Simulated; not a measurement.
# BeSnP2: a jump into a vacancy on the Be sites, part 2 of 3

Aim: for BeSnP2, estimate the barrier for vacancy migration on the Be sites.

DFT PBEsol, scalar-relativistic, plane waves, PAW. The steps go on from the part before.

## (4) The atom set half-way, relaxed in that symmetry

Edit input.yaml of step 3 so:

```diff
@@ -7,3 +7,3 @@
     - { symbol: Be, position: [1.0, 0.5, 0.25] }
-    - { symbol: Be, position: [0.0, 0.0, 0.5] }
+    - { symbol: Be, position: [0.25, 0.0, 0.625] }
     - { symbol: Be, position: [0.5, 0.5, 0.0] }
@@ -40,2 +40,3 @@
   f_tol: 0.02
-  max_steps: 50
+  max_steps: 60
+  escape_saddle: false
```

Run with:

```sh
dft run input.yaml --threads 4 --pin off --max-ram 9216MiB --backend cpu --events-out ev --progress --plain --runs-dir out
```

The program printed:

```text
Warning: output.stress: scf.convergence.dr2_threshold = 1e-7 eV (the SCF's general default) is looser than the 1.5e-9 eV advised for a printed stress (1e-10 eV for each atom of the cell: 15). What an SCF threshold leaves in a stress goes as its square root, and in the free energy as the threshold itself, and one threshold admits the most on a small cell: of the crystals measured, under no hybrid functional and no lock of the moments, on runs that ended without the residual-converged pass, on stresses that held no estimate of that error, the worst erred by over 100 MPa in a component at 1e-7 eV an atom and by under 5 at 1e-10. Every solve of this run answers to scf.convergence.dr2_threshold, and the tensor of one is reported: a single SCF on the reported geometry and on this run's grids (its basis.xc_grid and basis.ecutrho_ratio typed), with scf.convergence.dr2_threshold at 1.5e-9 eV or tighter, prints it and tightens no other solve. Else set scf.convergence.dr2_threshold to 1.5e-9 eV or tighter. The threshold is an SCF's pass mark: one that does not reach it within its budget of iterations ends unconverged, or closes short of it on a stop that the run arms, and scf.convergence.dr2_threshold's page says what that costs each kind of run
Warning: RAYON_NUM_THREADS=4 ignored (pool sized by the plan → 4); use --threads N
[... 8 set-up lines as earlier in the session ...]
Crystal: 15 atoms, lattice volume = 312.329 Å³
Basis set: ecut = 420 eV, 6087 PW (Γ), exchange–correlation on 90×90×108 points (8 copies of the dense FFT grid, shifted against one another)
Bands: 66, of which v1, the nominal top of the filled ones, is band 51 counted from 1 (50 counted from 0)
Symmetry: 1 space group operations
Space group: P1 (ITA 1), of the structure as read, at distance tolerance 6.8e-5 Å
k-points: 36 of 64 (time reversal used)
[... 13 set-up lines as earlier in the session ...]
SCF iter   1: F=—  HF=-30263.397534 eV  |F-HF|=—  |Δ(HF+E_count)|=         —  Δρ=3.53e-1  dr2=1.30e3  ethr=1.77e-3  ⟨swp⟩=14.9  Hψ=21917  notcnv=0  defer=67
preconditioner: auto → LDOS  [metal: Δε(μ)=0.018 eV  Ē_g=9.413 eV  σ=0.050 eV  W_gap=0.20  n_scr=64 (ndim 8)  ℏωp=18.1 eV  f_vac=0.092  D(μ)=7.17/eV (n_scr^D=48)  β→1.0]
SCF iter   2: F=—  HF=-30099.203252 eV  |F-HF|=—  |Δ(HF+E_count)|=    1.64e2  Δρ=2.77e-1  dr2=4.82e2  ethr=1.77e-3  ⟨swp⟩=15.7  Hψ=21897  notcnv=0  defer=364
SCF iter   3: F=—  HF=-29979.739577 eV  |F-HF|=—  |Δ(HF+E_count)|=    1.19e2  Δρ=1.00e-1  dr2=7.04e1  ethr=1.77e-3  ⟨swp⟩=14.1  Hψ=15439  notcnv=0  defer=373
SCF iter   4: F=—  HF=-29966.711901 eV  |F-HF|=—  |Δ(HF+E_count)|=    1.30e1  Δρ=3.74e-2  dr2=7.33e0  ethr=1.77e-3  ⟨swp⟩=9.2  Hψ=8397  notcnv=0  defer=396
SCF iter   5: F=—  HF=-29965.082594 eV  |F-HF|=—  |Δ(HF+E_count)|=    1.63e0  Δρ=1.29e-2  dr2=1.14e0  ethr=1.77e-3  ⟨swp⟩=7.2  Hψ=6371  notcnv=0  defer=357
SCF iter   6: F=—  HF=-29964.878728 eV  |F-HF|=—  |Δ(HF+E_count)|=   2.04e-1  Δρ=5.08e-3  dr2=1.72e-1  ethr=1.11e-3  ⟨swp⟩=6.1  Hψ=3896  notcnv=0  defer=309
SCF iter   7: F=—  HF=-29964.847541 eV  |F-HF|=—  |Δ(HF+E_count)|=   3.12e-2  Δρ=1.91e-3  dr2=2.24e-2  ethr=1.69e-4  ⟨swp⟩=6.5  Hψ=4416  notcnv=0  defer=339
SCF iter   8: F=—  HF=-29964.843062 eV  |F-HF|=—  |Δ(HF+E_count)|=   4.48e-3  Δρ=6.31e-4  dr2=2.61e-3  ethr=2.20e-5  ⟨swp⟩=3.8  Hψ=4667  notcnv=0  defer=297
SCF iter   9: F=—  HF=-29964.842802 eV  |F-HF|=—  |Δ(HF+E_count)|=   2.60e-4  Δρ=2.27e-4  dr2=3.69e-4  ethr=2.56e-6  ⟨swp⟩=3.9  Hψ=4644  notcnv=0  defer=292
SCF iter  10: F=—  HF=-29964.842765 eV  |F-HF|=—  |Δ(HF+E_count)|=   3.70e-5  Δρ=1.11e-4  dr2=1.16e-4  ethr=3.62e-7  ⟨swp⟩=2.8  Hψ=3557  notcnv=0  defer=289
SCF iter  11: F=—  HF=-29964.842753 eV  |F-HF|=—  |Δ(HF+E_count)|=   1.24e-5  Δρ=4.65e-5  dr2=1.69e-5  ethr=1.14e-7  ⟨swp⟩=2.5  Hψ=3492  notcnv=0  defer=285
SCF iter  12: F=-29964.842749 eV  HF=-29964.842750 eV  |F-HF|=1.58e-6  |Δ(HF+E_count)|=   2.34e-6  Δρ=1.83e-5  dr2=2.21e-6  ethr=9.80e-9  ⟨swp⟩=37.7  Hψ=34423  notcnv=0
SCF 1 converged in 12 iterations: F = -29964.842749 eV  dr2 = 2.21e-6
  Residual-converged pass: ⟨swp⟩=1.1  Hψ=2522  notcnv=0  max |occ|·‖R‖ = 7.1e-9 eV (tolerance 1.0e-8 eV)  dr2=2.21e-6  dr2_onsite=4.99e-8  max |Δocc| = 1.3e-10
relax step   1: F+E_penalty+E_count = -29964.84274874 eV  Δ(F+E_penalty+E_count) = +0.000e0 eV  max|allowed force component| = 8.233e1 eV/Å  Δτ_max = 0.0000 Å  (12 SCF iters, dr2 threshold 1.00e-5 eV, accepted)
[... 2 set-up lines as earlier in the session ...]
iter 1 solved again at ethr=1.57e-3 eV; its pass at ethr=3.10e-3 eV (dr2=1.60e0 eV) is discarded
SCF iter   1: F=—  HF=-29978.735733 eV  |F-HF|=—  |Δ(HF+E_count)|=         —  Δρ=1.75e-2  dr2=1.49e0  ethr=1.57e-3  ⟨swp⟩=1.1  Hψ=10827  notcnv=0  defer=238
preconditioner: auto → Kerker (q_TF=auto, 2.264 Å⁻¹)  [metal: Δε(μ)=0.029 eV  Ē_g=7.944 eV  σ=0.050 eV  W_gap=0.32  n_scr=64 (ndim 8)  ℏωp=16.5 eV  f_vac=0.000  D(μ)=3.96/eV (n_scr^D=20)]
SCF iter   2: F=—  HF=-29978.476459 eV  |F-HF|=—  |Δ(HF+E_count)|=   2.59e-1  Δρ=7.93e-3  dr2=1.75e-1  ethr=1.46e-3  ⟨swp⟩=2.5  Hψ=2780  notcnv=0  defer=244
SCF iter   3: F=—  HF=-29978.442507 eV  |F-HF|=—  |Δ(HF+E_count)|=   3.40e-2  Δρ=2.27e-3  dr2=1.24e-2  ethr=1.71e-4  ⟨swp⟩=3.0  Hψ=3466  notcnv=0  defer=275
SCF iter   4: F=—  HF=-29978.439433 eV  |F-HF|=—  |Δ(HF+E_count)|=   3.07e-3  Δρ=4.51e-4  dr2=1.44e-3  ethr=1.22e-5  ⟨swp⟩=2.1  Hψ=3496  notcnv=0  defer=276
SCF iter   5: F=—  HF=-29978.439236 eV  |F-HF|=—  |Δ(HF+E_count)|=   1.97e-4  Δρ=1.95e-4  dr2=2.04e-4  ethr=1.42e-6  ⟨swp⟩=2.0  Hψ=2776  notcnv=0  defer=276
SCF iter   6: F=-29978.439229 eV  HF=-29978.439239 eV  |F-HF|=9.83e-6  |Δ(HF+E_count)|=   2.86e-6  Δρ=6.18e-5  dr2=2.31e-5  ethr=9.80e-8  ⟨swp⟩=23.2  Hψ=26577  notcnv=0
SCF 2 converged in 6 iterations: F = -29978.439229 eV  dr2 = 2.31e-5
  Residual-converged pass: ⟨swp⟩=1.1  Hψ=2522  notcnv=0  max |occ|·‖R‖ = 7.0e-9 eV (tolerance 1.0e-8 eV)  dr2=2.31e-5  dr2_onsite=1.16e-6  max |Δocc| = 4.5e-10
relax step   2: F+E_penalty+E_count = -29978.43922928 eV  Δ(F+E_penalty+E_count) = -1.360e1 eV  max|allowed force component| = 4.308e1 eV/Å  Δτ_max = 0.1906 Å  (6 SCF iters, dr2 threshold 1.00e-4 eV, accepted)
iter 1 solved again at ethr=2.01e-3 eV; its pass at ethr=3.10e-3 eV (dr2=2.05e0 eV) is discarded
SCF iter   1: F=—  HF=-29987.392254 eV  |F-HF|=—  |Δ(HF+E_count)|=         —  Δρ=1.67e-2  dr2=1.96e0  ethr=2.01e-3  ⟨swp⟩=1.1  Hψ=10788  notcnv=0  defer=227
preconditioner: auto → Kerker (q_TF=auto, 2.264 Å⁻¹)  [metal: Δε(μ)=0.021 eV  Ē_g=7.993 eV  σ=0.050 eV  W_gap=0.22  n_scr=64 (ndim 8)  ℏωp=16.5 eV  f_vac=0.000  D(μ)=4.92/eV (n_scr^D=24)]
SCF iter   2: F=—  HF=-29987.018958 eV  |F-HF|=—  |Δ(HF+E_count)|=   3.73e-1  Δρ=8.06e-3  dr2=3.71e-1  ethr=1.92e-3  ⟨swp⟩=2.1  Hψ=2812  notcnv=0  defer=229
SCF iter   3: F=—  HF=-29986.931705 eV  |F-HF|=—  |Δ(HF+E_count)|=   8.73e-2  Δρ=1.69e-3  dr2=1.40e-2  ethr=3.64e-4  ⟨swp⟩=3.1  Hψ=3749  notcnv=0  defer=266
SCF iter   4: F=—  HF=-29986.928071 eV  |F-HF|=—  |Δ(HF+E_count)|=   3.63e-3  Δρ=6.86e-4  dr2=2.68e-3  ethr=1.37e-5  ⟨swp⟩=2.0  Hψ=3107  notcnv=0  defer=274
SCF iter   5: F=—  HF=-29986.927553 eV  |F-HF|=—  |Δ(HF+E_count)|=   5.18e-4  Δρ=1.86e-4  dr2=2.50e-4  ethr=2.62e-6  ⟨swp⟩=2.0  Hψ=2930  notcnv=0  defer=274
SCF iter   6: F=-29986.927514 eV  HF=-29986.927527 eV  |F-HF|=1.21e-5  |Δ(HF+E_count)|=   2.64e-5  Δρ=7.57e-5  dr2=3.71e-5  ethr=9.80e-8  ⟨swp⟩=23.3  Hψ=26399  notcnv=0
SCF 3 converged in 6 iterations: F = -29986.927514 eV  dr2 = 3.71e-5
  Residual-converged pass: ⟨swp⟩=1.1  Hψ=2523  notcnv=0  max |occ|·‖R‖ = 7.1e-9 eV (tolerance 1.0e-8 eV)  dr2=3.71e-5  dr2_onsite=2.87e-7  max |Δocc| = 1.7e-10
relax step   3: F+E_penalty+E_count = -29986.92751436 eV  Δ(F+E_penalty+E_count) = -8.488e0 eV  max|allowed force component| = 1.150e1 eV/Å  Δτ_max = 0.1937 Å  (6 SCF iters, dr2 threshold 1.00e-4 eV, accepted)
[... from here on, the SCF cycles and remarks between the steps are left out ...]
relax step   4: F+E_penalty+E_count = -29988.75432615 eV  Δ(F+E_penalty+E_count) = -1.827e0 eV  max|allowed force component| = 3.080e0 eV/Å  Δτ_max = 0.1936 Å  (5 SCF iters, dr2 threshold 1.00e-4 eV, accepted)
relax step   5: F+E_penalty+E_count = -29989.34638365 eV  Δ(F+E_penalty+E_count) = -5.921e-1 eV  max|allowed force component| = 9.101e-1 eV/Å  Δτ_max = 0.1986 Å  (5 SCF iters, dr2 threshold 1.00e-4 eV, accepted)
relax step   6: F+E_penalty+E_count = -29989.58917667 eV  Δ(F+E_penalty+E_count) = -2.428e-1 eV  max|allowed force component| = 9.316e-1 eV/Å  Δτ_max = 0.2000 Å  (6 SCF iters, dr2 threshold 5.94e-5 eV, accepted)
relax step   7: F+E_penalty+E_count = -29989.84913700 eV  Δ(F+E_penalty+E_count) = -2.600e-1 eV  max|allowed force component| = 9.808e-1 eV/Å  Δτ_max = 0.1948 Å  (6 SCF iters, dr2 threshold 7.58e-5 eV, accepted)
relax step   8: F+E_penalty+E_count = -29990.13098089 eV  Δ(F+E_penalty+E_count) = -2.818e-1 eV  max|allowed force component| = 7.128e-1 eV/Å  Δτ_max = 0.1950 Å  (4 SCF iters, dr2 threshold 1.00e-4 eV, accepted)
relax step   9: F+E_penalty+E_count = -29990.41130965 eV  Δ(F+E_penalty+E_count) = -2.803e-1 eV  max|allowed force component| = 6.689e-1 eV/Å  Δτ_max = 0.1950 Å  (5 SCF iters, dr2 threshold 1.00e-4 eV, accepted)
relax step  10: F+E_penalty+E_count = -29990.68379741 eV  Δ(F+E_penalty+E_count) = -2.725e-1 eV  max|allowed force component| = 5.915e-1 eV/Å  Δτ_max = 0.2000 Å  (4 SCF iters, dr2 threshold 1.00e-4 eV, accepted)
relax step  11: F+E_penalty+E_count = -29990.90189185 eV  Δ(F+E_penalty+E_count) = -2.181e-1 eV  max|allowed force component| = 3.258e-1 eV/Å  Δτ_max = 0.1950 Å  (6 SCF iters, dr2 threshold 1.00e-4 eV, accepted)
relax step  12: F+E_penalty+E_count = -29991.02089631 eV  Δ(F+E_penalty+E_count) = -1.190e-1 eV  max|allowed force component| = 7.099e-2 eV/Å  Δτ_max = 0.2000 Å  (6 SCF iters, dr2 threshold 3.22e-5 eV, accepted)
SCF iter   1: F=—  HF=-29991.024903 eV  |F-HF|=—  |Δ(HF+E_count)|=         —  Δρ=1.07e-3  dr2=2.55e-3  ethr=3.46e-5  ⟨swp⟩=4.2  Hψ=5645  notcnv=0  defer=278
preconditioner: auto → Kerker (q_TF=auto, 2.264 Å⁻¹)  [metal: Δε(μ)=0.040 eV  Ē_g=14.459 eV  σ=0.050 eV  W_gap=0.43  n_scr=64 (ndim 8)  ℏωp=21.2 eV  f_vac=0.000  D(μ)=4.11/eV (n_scr^D=20)]
SCF iter   2: F=—  HF=-29991.024578 eV  |F-HF|=—  |Δ(HF+E_count)|=   3.25e-4  Δρ=6.13e-4  dr2=8.80e-4  ethr=2.50e-6  ⟨swp⟩=2.1  Hψ=3328  notcnv=0  defer=278
SCF iter   3: F=—  HF=-29991.024405 eV  |F-HF|=—  |Δ(HF+E_count)|=   1.73e-4  Δρ=7.42e-5  dr2=3.60e-5  ethr=8.63e-7  ⟨swp⟩=3.0  Hψ=4187  notcnv=0  defer=278
SCF iter   4: F=—  HF=-29991.024414 eV  |F-HF|=—  |Δ(HF+E_count)|=   9.34e-6  Δρ=2.58e-5  dr2=5.80e-6  ethr=3.53e-8  ⟨swp⟩=2.1  Hψ=3821  notcnv=0  defer=278
SCF iter   5: F=—  HF=-29991.024414 eV  |F-HF|=—  |Δ(HF+E_count)|=   6.86e-7  Δρ=1.02e-5  dr2=1.12e-6  ethr=5.69e-9  ⟨swp⟩=3.0  Hψ=3967  notcnv=0  defer=278
SCF iter   6: F=—  HF=-29991.024413 eV  |F-HF|=—  |Δ(HF+E_count)|=   1.47e-7  Δρ=3.72e-6  dr2=1.34e-7  ethr=1.10e-9  ⟨swp⟩=3.0  Hψ=4113  notcnv=0  defer=278
SCF iter   7: F=-29991.024413 eV  HF=-29991.024413 eV  |F-HF|=5.09e-9  |Δ(HF+E_count)|=   1.16e-8  Δρ=1.36e-6  dr2=1.28e-8  ethr=9.80e-11  ⟨swp⟩=19.9  Hψ=19341  notcnv=0
SCF 13 converged in 7 iterations: F = -29991.024413 eV  dr2 = 1.28e-8
relax step  13: F+E_penalty+E_count = -29991.02441338 eV  Δ(F+E_penalty+E_count) = -3.517e-3 eV  max|allowed force component| = 1.638e-2 eV/Å  Δτ_max = 0.0328 Å  (7 SCF iters, accepted)
SCF converged after 7 iterations
Free energy (F): -29991.024413 eV
Harris-Foulkes:  -29991.024413 eV  (|F-HF|=5.09e-9)
Internal energy: -29991.019194 eV  (E = F + TS)
E sigma→0 (E₀):  -29991.021804 eV
Entropy (-TS):   -0.005219 eV (-0.348 meV/atom)
Fermi energy:    6.822035 eV
--- Per-component energies (eV) ---
  E_band       = -452.908152
  E_kinetic    = 1358.111508
  E_local      = -5383.405201  (includes V_loc(G=0)·N_el)
  E_nonlocal   = 168.083508
  E_hartree    = 2914.822169
  E_xc         = -2053.219033
  E_vxc        = -922.898886  (∫ρ·V_xc dr)
  E_paw        = -20876.681518  (= ΣΔE_a)
  E_vpaw       = -1502.443959  (= ΣTr[D̂ρ^β])
  E_aug_tail   = 0.000022  (compensation charges beyond the density's cutoff)
  E_ewald      = -6120.267371
  E_core_change = 1.536722  (= ΣΔE_core)
  E_smearing   = -0.005219  (= −TS)
  E_closure    = 0.000000  (closes the sum)
  Σ components = -29991.024413   (vs F -29991.024413, Δ=0.00e0)
--- Forces (eV/Å), atoms counted from 1 ---
  atom   1  Be    -0.00123924     0.00351101     0.00273650
  atom   2  Be     0.00598688    -0.01060138    -0.00455118
  atom   3  Be    -0.00067764     0.00431532     0.00344801
  atom   4  Sn    -0.01638479     0.00676314     0.00507702
  atom   5  Sn     0.01254334    -0.00130543    -0.00328469
  atom   6  Sn     0.00550747    -0.00177710     0.00953171
  atom   7  Sn     0.00135195     0.00323681    -0.01238719
  atom   8  P     -0.00318643    -0.00371250     0.00464913
  atom   9  P     -0.00449815    -0.00320203    -0.00241546
  atom  10  P     -0.00772989     0.01127867     0.00407594
  atom  11  P     -0.00619255     0.00562076    -0.00497758
  atom  12  P      0.00330948    -0.00482766     0.00351882
  atom  13  P     -0.00346475    -0.00712383    -0.00171544
  atom  14  P      0.00063389     0.00301547    -0.00142870
  atom  15  P      0.01404286    -0.00520318    -0.00225105
  max |Σ_I F_I| component: 2.58e-5 eV/Å
--- Stress (GPa, compression-positive) ---
       -2.668475       0.159050       0.004086
        0.159050      -2.556510      -0.008088
        0.004086      -0.008088      -1.907332
  P = ⅓ Tr σ = -2.3774 GPa (-23.774 kbar)
--- Band table (eV; the first three rows and the last of 36) ---
  k-point 0: bands = ["-14.3684", "-14.3679", "-14.3672", "-14.3668", "-14.3608", "-14.3530", "-14.3456", "-14.3430", "-14.3390", "-14.3386", "-14.3260", "-14.3232", "-14.3046", "-14.3031", "-14.2956", "-14.2931", "-14.2909", "-14.2842", "-14.2815", "-14.2808", "-5.4072", "-3.7347", "-3.6734", "-3.2159", "-3.2043", "-2.6179", "-2.3805", "-2.3669", "-0.3767", "0.0338", "0.0383", "0.8779", "2.2540", "2.2959", "2.9258", "3.1926", "3.3823", "3.3879", "3.5550", "3.7665", "3.8842", "4.4679", "4.5149", "5.7545", "5.8042", "6.0429", "6.1907", "6.3697", "6.4522", "7.3919", "7.5626", "7.6080", "7.9948", "8.1735", "8.4221", "8.5670", "8.7969", "10.1371", "10.1627", "10.5396", "10.6209", "10.6610", "11.4326", "11.4563", "11.5364", "11.6142"]
  k-point 1: bands = ["-14.3709", "-14.3688", "-14.3663", "-14.3633", "-14.3609", "-14.3523", "-14.3486", "-14.3419", "-14.3399", "-14.3354", "-14.3280", "-14.3236", "-14.3038", "-14.3021", "-14.2978", "-14.2917", "-14.2911", "-14.2843", "-14.2818", "-14.2806", "-5.2783", "-4.3240", "-3.3695", "-3.2083", "-2.8359", "-2.6350", "-2.5664", "-2.4882", "-0.2448", "-0.1008", "0.3181", "0.8966", "1.9806", "2.4740", "2.9423", "3.1103", "3.1727", "3.5165", "3.7865", "4.2090", "4.2474", "4.5813", "4.8289", "5.0619", "5.3709", "5.5590", "5.7465", "5.9409", "6.3956", "6.6831", "7.0438", "7.5996", "8.2097", "8.8521", "9.1149", "9.1657", "9.3496", "9.9859", "10.4072", "10.6912", "10.8056", "10.9013", "11.1007", "11.3882", "11.4780", "11.6041"]
  k-point 2: bands = ["-14.3720", "-14.3696", "-14.3654", "-14.3629", "-14.3574", "-14.3557", "-14.3465", "-14.3456", "-14.3364", "-14.3342", "-14.3306", "-14.3241", "-14.3024", "-14.3010", "-14.3001", "-14.2919", "-14.2906", "-14.2844", "-14.2821", "-14.2804", "-4.9028", "-4.9017", "-3.0854", "-3.0345", "-2.9603", "-2.8775", "-2.5176", "-2.5163", "-0.1561", "-0.0715", "0.6556", "0.6849", "1.9532", "2.4174", "2.8056", "2.9087", "3.7147", "3.7888", "4.0712", "4.1902", "4.6234", "4.8057", "4.9077", "4.9257", "4.9710", "5.1800", "5.2190", "5.4291", "5.9332", "6.3028", "6.8739", "7.5920", "8.4248", "8.6633", "9.4971", "9.6304", "10.3277", "10.3779", "10.4090", "10.4365", "10.9172", "11.0198", "11.1596", "11.1684", "11.3542", "11.4666"]
  k-point 35: bands = ["-14.3748", "-14.3744", "-14.3699", "-14.3696", "-14.3558", "-14.3535", "-14.3509", "-14.3501", "-14.3300", "-14.3265", "-14.3259", "-14.3214", "-14.3056", "-14.3016", "-14.2996", "-14.2942", "-14.2896", "-14.2830", "-14.2794", "-14.2766", "-4.0949", "-4.0791", "-3.9935", "-3.9620", "-3.1618", "-3.0611", "-3.0419", "-2.9726", "0.7944", "0.8360", "0.8545", "0.8603", "2.7066", "2.7533", "2.7693", "3.2705", "3.8232", "3.9832", "4.0342", "4.0565", "4.3006", "4.4072", "4.4936", "4.5563", "5.5272", "5.5890", "5.6306", "5.6528", "5.6889", "5.9746", "6.2885", "6.7075", "8.8470", "9.0297", "9.0482", "9.1007", "9.5344", "9.6649", "9.8005", "9.8082", "10.7706", "10.7974", "11.0322", "11.1363", "11.5723", "11.6944"]
--- Relaxed structure (13 steps of the walk, 13 accepted, 0 SCFs on fresh bases) ---
  F+E_penalty+E_count = -29991.02441338 eV   max|allowed force component| = 1.638e-2 eV/Å
  atoms:
    - { symbol: Be, position: [0.9788999214584292, 0.49514627152132473, 0.2469162216107302] }
    - { symbol: Be, position: [0.4883473916997315, 0.004265777060833781, 0.7361137452981112] }
    - { symbol: Be, position: [0.48082265814857733, 0.502751755683663, -0.008327584247348085] }
    - { symbol: Sn, position: [0.48209803461389467, 0.9984736323841642, 0.2444890554811091] }
    - { symbol: Sn, position: [0.9848133479301708, 0.5008482777017722, 0.738747852495909] }
    - { symbol: Sn, position: [0.4763412003576484, 0.5070636648874012, 0.49161528755607264] }
    - { symbol: Sn, position: [-0.00799623501736548, -0.00850486119745796, -0.008089766425904131] }
    - { symbol: P, position: [0.6555679423585213, 0.9139642241628897, 0.5161560646554106] }
    - { symbol: P, position: [0.13261563997544507, 0.3997500632578214, 0.020684944271110867] }
    - { symbol: P, position: [0.0794374212757975, 0.8488132696399537, 0.2886759230335326] }
    - { symbol: P, position: [0.5797255292942964, 0.35167466146070064, 0.7677121866497483] }
    - { symbol: P, position: [0.13469370805434056, 0.9036292491381567, 0.6953551604030432] }
    - { symbol: P, position: [0.63145320240544, 0.4035032050053375, 0.21560062284498915] }
    - { symbol: P, position: [0.06941136707386669, 0.32771388516788025, 0.4668902108636245] }
    - { symbol: P, position: [0.5837688703712046, 0.8509069241255579, 0.9624600755098598] }
```

Wall time 5.4 min (4 threads of Arm Neoverse V2, shared host); peak memory 1.1 GiB.

Relaxation path:

| step | energy from step 1 (eV/cell) | largest force component (eV/Å) |
| --- | --- | --- |
| 1 | 0.0000 | 82.3265 |
| 2 | -13.5965 | 43.0772 |
| 3 | -22.0848 | 11.4991 |
| 4 | -23.9116 | 3.0804 |
| 5 | -24.5036 | 0.9101 |
| 6 | -24.7464 | 0.9316 |
| 7 | -25.0064 | 0.9808 |
| 8 | -25.2882 | 0.7128 |
| 9 | -25.5686 | 0.6689 |
| 10 | -25.8410 | 0.5915 |
| 11 | -26.0591 | 0.3258 |
| 12 | -26.1781 | 0.0710 |
| 13 | -26.1817 | 0.0164 |

Step 1 is the start.

The maps below are laid out on this run's own conventional cell (a, b, c = 7.598, 10.820, 7.598 Å).

Density in a lattice plane of the grid's cell (edges 10.82 and 7.60 Å, at 0.237 of the third edge), which holds Be and Sn and P.

Ten even steps from '0' (0.03 e/Å³) to '9' (13.15 e/Å³):
```
000000000000000000000000
000000000000000000000000
000002630000000000000000
000002950000000000000000
000000100000000000000000
000000000000000000000000
000000000000000000000000
000000000000000000000000
000000000000000000000000
000000000000000002740000
000000000000000002950000
000000000000000000100000
000000000000000000000000
000000000000000000000000
```
Columns run along the first of these edges and rows up along the second, over one cell in 24 and 14 even steps from the bottom left corner. Atoms in the plane (fractional): Be at (0.26, 0.25), Be at (0.76, 0.74), Sn at (0.76, 0.24), Sn at (0.26, 0.74), P at (0.63, 0.96).

ELF in the same plane.

Ten even steps from '0' (0.00) to '9' (0.93):
```
267788531000475049720000
024664333200157899722100
001331003310002575003210
001331002310001342003310
024653233200146899522210
267887432000488589721000
587047520001587037520001
587169720000378787531001
267899622100025663233200
012564003210001331003310
001353003310001331003310
146899622100013653233200
376279720000257798532000
486028620001476038620001
```
Columns run along the first of these edges and rows up along the second, over one cell in 24 and 14 even steps from the bottom left corner. Atoms in the plane (fractional): Be at (0.26, 0.25), Be at (0.76, 0.74), Sn at (0.76, 0.24), Sn at (0.26, 0.74), P at (0.63, 0.96).

Both are smooth fields of the valence electrons: close to the nuclei they are not physical.

Maxima of ELF outside the ion cores: 0.96 on the P–Be line, 1.0 Å from P; 0.91 beside P, off the lines to its neighbours, 0.8 Å from P; 0.91 in the shell around P, 0.8 Å from P.

[end of part 2 of 3]
